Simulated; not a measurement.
# Rh: energy and stress against strain

This session takes Rh and sets out to strain the cell along the Voigt pattern (1, 0, 0, 0, 0, 0).

Computed with an electronic-structure code (DFT r2SCAN, scalar-relativistic, plane waves, PAW, unless a step's input says otherwise).

2 further runs of the same task are left out: 2 set aside as unsound or not needed. Runs told in other sessions of the task aren't counted.

## 1. The starting structure

It takes space group Fm-3m (No. 225, cubic). Conventional cell: a = 3.800 Å, b = 3.800 Å, c = 3.800 Å, α = 90.00°, β = 90.00°, γ = 90.00°. Rh (site symmetry m-3m) is surrounded by 12 Rh at 2.69 Å.

Coordinates:

```cif
data_structure
_symmetry_space_group_name_H-M 'Fm-3m'
_symmetry_Int_Tables_number 225
_cell_length_a 3.7999
_cell_length_b 3.7999
_cell_length_c 3.7999
_cell_angle_alpha 90.000
_cell_angle_beta 90.000
_cell_angle_gamma 90.000
_cell_volume 54.87
loop_
_atom_site_label
_atom_site_type_symbol
_atom_site_symmetry_multiplicity
_atom_site_Wyckoff_symbol
_atom_site_fract_x
_atom_site_fract_y
_atom_site_fract_z
_atom_site_occupancy
Rh1 Rh 4 a 0.00000 0.00000 0.00000 1
```

This cell was relaxed beforehand with the same method: volume 13.72 Å³/atom, gap on the mesh none (metal).

## 2. The reference cell

The reference gives a free energy of -6415.2804 eV, pressure 0.08 GPa, largest force 0.000 eV/Å and gap on the mesh none (metal). It was computed beforehand with the settings of the runs below.

## 3. Next: energy and stress against strain

The cell is strained by ε times the Voigt pattern (1, 0, 0, 0, 0, 0) (xx, yy, zz, yz, xz, xy; engineering shear), with fractional coordinates fixed (clamped ions). The stress on the pattern is the sum of the stress components weighted by it, tension positive.

## 4. At ε = -0.1000

File input.yaml:

```yaml
crystal:
  lattice:
    - [0.0, 1.8999513062, 1.8999513062]
    - [1.7099561756, 0.0, 1.8999513062]
    - [1.7099561756, 1.8999513062, 0.0]
  atoms:
    - { symbol: Rh, position: [0.0, 0.0, 0.0] }
basis:
  ecutwfc: 500
kpoints:
  mp_grid: { grid: [28, 28, 28] }
hamiltonian:
  xc: r2scan
scf:
  occupations: { method: gaussian, width: 0.15 }
output:
  forces: true
  stress: true
  eigenvalues: true
  write_density: true
  write_potential: true
  elf: true
  volumetric_format: npy
```

Command:

```bash
> dft run input.yaml --threads 1 --pin off --max-ram 2560MiB --backend cpu --events-out ev --progress --plain --runs-dir out
```

Standard output, cut to the lines that bear on the results:

```text
Warning: RAYON_NUM_THREADS=1 ignored (pool sized by the plan → 1); use --threads N
[...]
Pseudopotentials: kind: paw
Pseudopotential: Rh, paw, valence charge 17, recommended cutoff 500 eV (meta_gga), Rh.paw
Functional definition: r2SCAN
[...]
Crystal: 1 atoms, lattice volume = 12.345 Å³
Basis set: ecut = 500 eV, 307 PW (Γ), exchange–correlation on 80×80×80 points (64 copies of the dense FFT grid, shifted against one another)
Bands: 13, of which v1, the nominal top of the filled ones, is band 9 counted from 1 (8 counted from 0)
Symmetry: 16 space group operations
Space group: I4/mmm (ITA 139), of the structure as read, at distance tolerance 2.3e-5 Å
k-points: 1639 of 21952
[...]
SCF iter   1: F=—  HF=-6415.029039 eV  |F-HF|=—  |Δ(HF+E_count)|=         —  Δρ=1.29e-2  dr2=4.95e-3  dr2_τ=1.55e-2  ethr=1.77e-3  ⟨swp⟩=5.2  Hψ=121514  notcnv=0
[...]
SCF iter   6: F=-6415.044666 eV  HF=-6415.044666 eV  |F-HF|=5.06e-9  |Δ(HF+E_count)|=   4.62e-7  Δρ=8.55e-6  dr2=7.19e-9  dr2_τ=1.33e-9  ethr=5.88e-10  ⟨swp⟩=9.7  Hψ=144128  notcnv=0
[...]
SCF converged after 6 iterations
Free energy (F): -6415.044666 eV
[...]
E sigma→0 (E₀):  -6415.038288 eV
Entropy (-TS):   -0.012756 eV (-12.756 meV/atom)
Fermi energy:    25.451771 eV
[...]
--- Forces (eV/Å), atoms counted from 1 ---
  atom   1  Rh     0.00000000    -0.00000000     0.00000000
[...]
--- Stress (GPa, compression-positive) ---
       60.236091       0.000000       0.000000
        0.000000      31.054810      -0.000000
        0.000000       0.000000      31.054810
  P = ⅓ Tr σ = 40.7819 GPa (407.819 kbar)
--- Band table (eV; the first three rows and the last of 1639) ---
  k-point 0: bands = ["-56.0199", "-22.5003", "-22.5003", "-22.4334", "16.5155", "21.4082", "21.4082", "22.6284", "23.3917", "24.8825", "42.0010", "46.7459", "46.7459"]
[...]
```

Wall time 72 s (1 thread of Intel Xeon at 2.50GHz (Skylake/Cascade Lake), shared host); peak memory 0.61 GiB.

Axes a, b and c in the maps are those of this run's conventional cell (a, b, c = 2.687, 2.687, 3.420 Å).

Density in a lattice plane of the grid's cell (edges 2.69 and 3.42 Å, at 0.000 of the third edge), which holds Rh.

Ten even steps from ' ' (0.20 e/Å³) to '@' (15.02 e/Å³):
```
@@%%**==::..              ..::==**%%
##**++--::..              ..::--++**
====--::..                  ..::--==
::::....                      ....::
..                                  
                                    
                                    
                                    
                                    
                                    
                                    
                                    
                                    
                                    
..                                  
::::....                      ....::
====--::..                  ..::--==
##**++--::..              ..::--++**
@@%%**==::..              ..::==**%%
@@@@##++--..              ..--++##@@
```
Columns run along the first of these edges and rows up along the second, over one cell in 18 and 20 even steps from the bottom left corner. Atoms in the plane (fractional): Rh at (0.00, 0.00).

ELF in the same plane.

Ten even steps from '0' (0.19) to '9' (0.77):
```
999875210101257899
999863100100136899
987642001110024678
765420001110002456
443200011111000234
111000111111100011
000001111111110000
000001111111110000
000001111111100000
000000111111100000
000000111111110000
000001111111110000
000001111111110000
111000111111100011
443200011111000234
765420001110002456
987642001110024678
999863100100136899
999875210101257899
999985210101258999
```
Columns run along the first of these edges and rows up along the second, over one cell in 18 and 20 even steps from the bottom left corner. Atoms in the plane (fractional): Rh at (0.00, 0.00).

Both are smooth fields of the valence electrons: close to the nuclei they are not physical.

## 5. Point ε = 0.0750

File input.yaml:

```yaml
crystal:
  lattice:
    - [0.0, 1.8999513062, 1.8999513062]
    - [2.0424476542, 0.0, 1.8999513062]
    - [2.0424476542, 1.8999513062, 0.0]
  atoms:
    - { symbol: Rh, position: [0.0, 0.0, 0.0] }
basis:
  ecutwfc: 500
kpoints:
  mp_grid: { grid: [28, 28, 28] }
hamiltonian:
  xc: r2scan
scf:
  occupations: { method: gaussian, width: 0.15 }
output:
  forces: true
  stress: true
  eigenvalues: true
```

Command:

```bash
> dft run input.yaml --threads 1 --pin off --max-ram 2560MiB --backend cpu --events-out ev --progress --plain --runs-dir out
```

Standard output, cut to the lines that bear on the results:

```text
[...]
SCF converged after 6 iterations
Free energy (F): -6415.189597 eV
[...]
E sigma→0 (E₀):  -6415.181340 eV
Entropy (-TS):   -0.016513 eV (-16.513 meV/atom)
Fermi energy:    20.256341 eV
[...]
--- Forces (eV/Å), atoms counted from 1 ---
  atom   1  Rh    -0.00000000     0.00000000     0.00000000
[...]
--- Stress (GPa, compression-positive) ---
      -25.957210       0.000000      -0.000000
        0.000000     -11.102296      -0.000000
       -0.000000       0.000000     -11.102296
  P = ⅓ Tr σ = -16.0539 GPa (-160.539 kbar)
--- Band table (eV; the first three rows and the last of 1639) ---
  k-point 0: bands = ["-60.6519", "-27.4014", "-27.3621", "-27.3621", "12.6432", "16.9405", "17.7132", "17.7132", "18.8179", "19.7214", "36.8815", "40.7765", "42.7320"]
[...]
```

Wall time 61 s (1 thread of Intel Xeon at 2.50GHz (Skylake/Cascade Lake), shared host); peak memory 0.69 GiB.

## 6. At ε = -0.0500

input.yaml: that of step 5 with these lines changed.

```diff
@@ -3,4 +3,4 @@
     - [0.0, 1.8999513062, 1.8999513062]
-    - [2.0424476542, 0.0, 1.8999513062]
-    - [2.0424476542, 1.8999513062, 0.0]
+    - [1.8049537409, 0.0, 1.8999513062]
+    - [1.8049537409, 1.8999513062, 0.0]
   atoms:
```

Command:

```bash
> dft run input.yaml --threads 1 --pin off --max-ram 2560MiB --backend cpu --events-out ev --progress --plain --runs-dir out
```

Standard output, cut to the lines that bear on the results:

```text
[...]
SCF converged after 6 iterations
Free energy (F): -6415.226863 eV
[...]
E sigma→0 (E₀):  -6415.220246 eV
Entropy (-TS):   -0.013234 eV (-13.234 meV/atom)
Fermi energy:    23.783480 eV
[...]
--- Forces (eV/Å), atoms counted from 1 ---
  atom   1  Rh    -0.00000000     0.00000000    -0.00000000
[...]
--- Stress (GPa, compression-positive) ---
       26.216366       0.000000      -0.000000
        0.000000      12.410122       0.000000
       -0.000000       0.000000      12.410122
  P = ⅓ Tr σ = 17.0122 GPa (170.122 kbar)
--- Band table (eV; the first three rows and the last of 1639) ---
  k-point 0: bands = ["-57.5266", "-24.0937", "-24.0937", "-24.0608", "15.2365", "20.1686", "20.1686", "20.7519", "22.2569", "22.9681", "40.2457", "45.5444", "45.5444"]
[...]
```

It took 56 s on 1 thread of Intel Xeon at 2.50GHz (Skylake/Cascade Lake), shared host; peak memory 0.65 GiB.

## 7. Point ε = 0.0250

input.yaml: that of step 6 with these lines changed.

```diff
@@ -3,4 +3,4 @@
     - [0.0, 1.8999513062, 1.8999513062]
-    - [1.8049537409, 0.0, 1.8999513062]
-    - [1.8049537409, 1.8999513062, 0.0]
+    - [1.9474500889, 0.0, 1.8999513062]
+    - [1.9474500889, 1.8999513062, 0.0]
   atoms:
```

Command:

```bash
> dft run input.yaml --threads 1 --pin off --max-ram 2560MiB --backend cpu --events-out ev --progress --plain --runs-dir out
```

Standard output, cut to the lines that bear on the results:

```text
Warning: RAYON_NUM_THREADS=1 ignored (pool sized by the plan → 1); use --threads N
[...]
[... 3 set-up lines as earlier in the session ...]
[...]
Crystal: 1 atoms, lattice volume = 14.060 Å³
Basis set: ecut = 500 eV, 339 PW (Γ), exchange–correlation on 80×80×80 points (64 copies of the dense FFT grid, shifted against one another)
Bands: 13, of which v1, the nominal top of the filled ones, is band 9 counted from 1 (8 counted from 0)
[... 1 set-up line as earlier in the session ...]
Space group: I4/mmm (ITA 139), of the structure as read, at distance tolerance 2.4e-5 Å
k-points: 1639 of 21952
[...]
SCF iter   1: F=—  HF=-6415.258372 eV  |F-HF|=—  |Δ(HF+E_count)|=         —  Δρ=1.02e-2  dr2=4.02e-3  dr2_τ=9.09e-3  ethr=1.77e-3  ⟨swp⟩=5.0  Hψ=119831  notcnv=0
[...]
SCF iter   6: F=-6415.269261 eV  HF=-6415.269261 eV  |F-HF|=2.19e-8  |Δ(HF+E_count)|=   5.39e-7  Δρ=1.22e-5  dr2=1.37e-8  dr2_τ=1.01e-9  ethr=5.88e-10  ⟨swp⟩=3.3  Hψ=77994  notcnv=0
[...]
SCF converged after 6 iterations
Free energy (F): -6415.269261 eV
[...]
E sigma→0 (E₀):  -6415.261860 eV
Entropy (-TS):   -0.014804 eV (-14.804 meV/atom)
Fermi energy:    21.566809 eV
[...]
--- Forces (eV/Å), atoms counted from 1 ---
  atom   1  Rh     0.00000000     0.00000000     0.00000000
[...]
--- Stress (GPa, compression-positive) ---
      -10.233217       0.000000       0.000000
        0.000000      -4.417247      -0.000000
        0.000000      -0.000000      -4.417247
  P = ⅓ Tr σ = -6.3559 GPa (-63.559 kbar)
--- Band table (eV; the first three rows and the last of 1639) ---
  k-point 0: bands = ["-59.4984", "-26.1758", "-26.1609", "-26.1609", "13.5906", "18.3349", "18.6060", "18.6060", "20.3645", "20.6884", "38.0799", "43.0945", "43.8360"]
[...]
```

It took 55 s on 1 thread of Intel Xeon at 2.50GHz (Skylake/Cascade Lake), shared host; peak memory 0.67 GiB.

## 8. Point ε = 0.1000

input.yaml: that of step 7 with these lines changed.

```diff
@@ -3,4 +3,4 @@
     - [0.0, 1.8999513062, 1.8999513062]
-    - [1.9474500889, 0.0, 1.8999513062]
-    - [1.9474500889, 1.8999513062, 0.0]
+    - [2.0899464368, 0.0, 1.8999513062]
+    - [2.0899464368, 1.8999513062, 0.0]
   atoms:
```

Command:

```bash
> dft run input.yaml --threads 1 --pin off --max-ram 2560MiB --backend cpu --events-out ev --progress --plain --runs-dir out
```

Standard output, cut to the lines that bear on the results:

```text
Warning: RAYON_NUM_THREADS=1 ignored (pool sized by the plan → 1); use --threads N
[...]
[... 3 set-up lines as earlier in the session ...]
[...]
Crystal: 1 atoms, lattice volume = 15.089 Å³
Basis set: ecut = 500 eV, 371 PW (Γ), exchange–correlation on 80×96×96 points (64 copies of the dense FFT grid, shifted against one another)
Bands: 13, of which v1, the nominal top of the filled ones, is band 9 counted from 1 (8 counted from 0)
[... 1 set-up line as earlier in the session ...]
Space group: I4/mmm (ITA 139), of the structure as read, at distance tolerance 2.5e-5 Å
k-points: 1639 of 21952
[...]
SCF iter   1: F=—  HF=-6415.118245 eV  |F-HF|=—  |Δ(HF+E_count)|=         —  Δρ=1.09e-2  dr2=4.35e-3  dr2_τ=7.37e-3  ethr=1.77e-3  ⟨swp⟩=5.0  Hψ=118734  notcnv=0
[...]
SCF iter   6: F=-6415.127740 eV  HF=-6415.127740 eV  |F-HF|=6.44e-9  |Δ(HF+E_count)|=   1.08e-6  Δρ=2.44e-5  dr2=4.74e-8  dr2_τ=9.22e-9  ethr=5.88e-10  ⟨swp⟩=3.2  Hψ=87872  notcnv=0
[...]
SCF converged after 6 iterations
Free energy (F): -6415.127740 eV
[...]
E sigma→0 (E₀):  -6415.118917 eV
Entropy (-TS):   -0.017646 eV (-17.646 meV/atom)
Fermi energy:    19.645887 eV
[...]
--- Forces (eV/Å), atoms counted from 1 ---
  atom   1  Rh     0.00000000     0.00000000    -0.00000000
[...]
--- Stress (GPa, compression-positive) ---
      -31.611310       0.000000       0.000000
        0.000000     -13.602877      -0.000000
        0.000000       0.000000     -13.602877
  P = ⅓ Tr σ = -19.6057 GPa (-196.057 kbar)
--- Band table (eV; the first three rows and the last of 1639) ---
  k-point 0: bands = ["-61.1867", "-27.9657", "-27.9178", "-27.9178", "12.2079", "16.2981", "17.3020", "17.3020", "18.1007", "19.2597", "36.3430", "39.7354", "42.1864"]
[...]
```

Wall time 56 s (1 thread of Intel Xeon at 2.50GHz (Skylake/Cascade Lake), shared host); peak memory 0.7 GiB.

## 9. Results of the scan

Collected from the runs (energy zero: the undisturbed cell):

```
      ε  ΔE (meV/atom)  stress on the pattern (GPa)  pressure (GPa)
-0.1000          235.8                       -60.24            40.8
-0.0500           53.6                       -26.22            17.0
 0.0000            0.0                        -0.08             0.1
 0.0250           11.2                        10.23            -6.4
 0.0750           90.8                        25.96           -16.1
 0.1000          152.7                        31.61           -19.6
```

## 10. Results

| quantity | value |
| --- | --- |
| slope of the stress at ε = 0, from the points at -0.0500, 0 and 0.0250 | 449 GPa |

**Reading.** The slope of the stress at zero strain, 449 GPa, estimates C11 with clamped ions in this Cartesian frame. The step is wide, so higher orders mix in. The undisturbed cell stays the lowest of the sampled points. Compression costs more than tension: 235.8 against 152.7 meV/atom at the ends.
